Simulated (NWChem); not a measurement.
**PH3 (phosphine): SVWN5/def2-TZVP**

What is the electronic atomisation energy of PH3 (phosphine) at SVWN5/def2-TZVP? 

The calculation is run with NWChem 7.3.0.

1 further run of the same task is left out (set aside as unsound or not needed).

**Experimental background.**

From NIST CCCBDB, for the gas: dipole moment 0.58 D.

The runs below are set against these values where they give the same quantity.

## 1. The system as given

PH3 has 4 atoms, charge 0, and is taken as a singlet. As SMILES, `P`. Geometry: relaxed at PBE0-D4/def2-TZVP.

Bond lengths: P1–H2 1.420 Å, P1–H3 1.420 Å, P1–H4 1.420 Å. Angles: H2–P1–H3 93.1°, H2–P1–H4 93.1°, H3–P1–H4 93.1°.

## 2. A single-point energy at SVWN5/def2-TZVP

h3p.nw reads:

```
start h3p
title "H3P SVWN5"
memory total 2200 mb
charge 0
geometry units angstroms noautosym nocenter noautoz
  P        0.346000      -0.326500      -0.332800
  H        0.630900      -0.034000       1.027000
  H       -1.005500      -0.663000      -0.057200
  H        0.028700       1.023500      -0.636900
end
basis spherical bse
  * library def2-TZVP
end
dft
  xc slater vwn_5
  mult 1
  grid fine
  convergence energy 1e-08
  iterations 100
  mulliken
  noprint "final vectors analysis"
end
task dft energy
```

Started as:

```bash
$ nwchem h3p.nw > h3p.out
```

The program printed:

```text
[...]
          Wavefunction type:  closed shell.
          No. of atoms     :     4
          No. of electrons :    18
[...]
          Charge           :     0
          Spin multiplicity:     1
[...]
          AO basis - number of functions:    55
[...]
              XC Information
              --------------
                        Slater Exchange Functional  1.000 local
                      VWN V Correlation Functional  1.000 local
[...]
 d= 0,ls=0.0,diis     1   -341.8371177455 -3.59D+02  4.00D-03  6.74D-01     0.4
[...]
 d= 0,ls=0.0,diis     8   -341.8537552269 -7.95D-11  2.44D-08  1.14D-12     2.1
         Total DFT energy =     -341.853755226877
      One electron energy =     -508.577495906723
           Coulomb energy =      172.171564818086
    Exchange-Corr. energy =      -22.990447250541
 Nuclear repulsion energy =       17.542623112300
[...]
      Total Density - Mulliken Population Analysis
     ---------------------------------------------
    Atom       Charge   Shell Charges
 -----------   ------   -------------------------------------------------------
    1 P   15    15.31   2.01  0.51  1.45  1.09  0.70  4.17  1.66  0.81  1.83  0.94  0.06  0.09  0.01
    2 H    1     0.90   0.23  0.47  0.18  0.01
    3 H    1     0.90   0.23  0.47  0.18  0.01
    4 H    1     0.90   0.23  0.47  0.18  0.01
[...]
```

Wall time 2.6 s (1 thread of Intel Xeon Platinum 8488C (Sapphire Rapids), shared host); peak memory 0.11 GiB.

## 3. The H atom at the same level

input.nw reads:

```
start input
title "H"
memory stack 880 mb heap 220 mb global 1100 mb

geometry units angstrom noautosym nocenter noautoz
H        0.000000       0.000000       0.000000
end

basis spherical bse
* library def2-TZVP
end

dft
xc slater vwn_5
mult 2
grid fine
convergence energy 1e-08
iterations 100
mulliken
print low
end

task dft energy
```

Run the same way, it converges to -0.47834 Eh (log not shown).

## 4. The P atom at the same level

nw.nw reads:

```
start nw
title "P"
memory stack 880 mb heap 220 mb global 1100 mb
geometry units angstrom noautosym nocenter noautoz
  P        0.000000       0.000000       0.000000
end
basis spherical bse
  P library def2-TZVP
end
dft
  xc slater vwn_5
  mult 4
  grid fine
  convergence energy 1e-08
  iterations 100
  mulliken
  noprint "final vectors analysis"
end
task dft
```

Started as:

```bash
$ nwchem nw.nw > nw.out
```

The program printed:

```text
[...]
          Wavefunction type:  spin polarized.
          No. of atoms     :     1
          No. of electrons :    15
[...]
          Charge           :     0
          Spin multiplicity:     4
[...]
          AO basis - number of functions:    37
[...]
              XC Information
              --------------
                        Slater Exchange Functional  1.000 local
                      VWN V Correlation Functional  1.000 local
[...]
 d= 0,ls=0.0,diis     1   -339.9651325303 -3.40D+02  1.03D-02  1.79D-01     0.2
[...]
 d= 0,ls=0.0,diis     6   -339.9893648480 -7.00D-10  2.89D-07  4.27D-11     0.6
[...]
         Total DFT energy =     -339.989364848047
      One electron energy =     -471.458073664310
           Coulomb energy =      153.352460120316
    Exchange-Corr. energy =      -21.883751304053
 Nuclear repulsion energy =        0.000000000000
[...]
      Total Density - Mulliken Population Analysis
     ---------------------------------------------
    Atom       Charge   Shell Charges
 -----------   ------   -------------------------------------------------------
    1 P   15    15.00   2.01  0.51  1.45  1.21  0.82  4.16  1.67  0.70  1.50  0.98  0.00  0.00  0.00
     --------------------------------------------
      Spin Density - Mulliken Population Analysis
     --------------------------------------------
    Atom       Charge   Shell Charges
 -----------   ------   -------------------------------------------------------
    1 P   15     3.00   0.00  0.00 -0.00  0.03 -0.03  0.08 -0.05  0.47  1.52  0.98 -0.00 -0.00  0.00
[...]
      <S2> =      3.7503 (Exact =     3.7500)
[...]
```

It took 1.1 s on 1 thread of Intel Xeon Platinum 8488C (Sapphire Rapids), shared host; peak memory 0.11 GiB.

## 5. What came out

Level: SVWN5/def2-TZVP.

| quantity | value |
| --- | --- |
| molecule: total energy | -341.85376 Eh |
| molecule: dipole moment | 0.75 D |
| H atom: total energy | -0.47834 Eh |
| H atom: ⟨S²⟩ | 0.750 |
| P atom: total energy | -339.98936 Eh |
| P atom: ⟨S²⟩ | 3.750 |
| electronic atomisation energy | 11.683 eV |

In words: Taking the molecule apart into free atoms costs 11.68 eV (1127 kJ/mol), before zero-point energy and without spin-orbit coupling. At SVWN5/def2-TZVP: Experiment gives 0.58 D for the dipole moment (NIST CCCBDB), so the computed value is 0.17 D (30 %) too high.
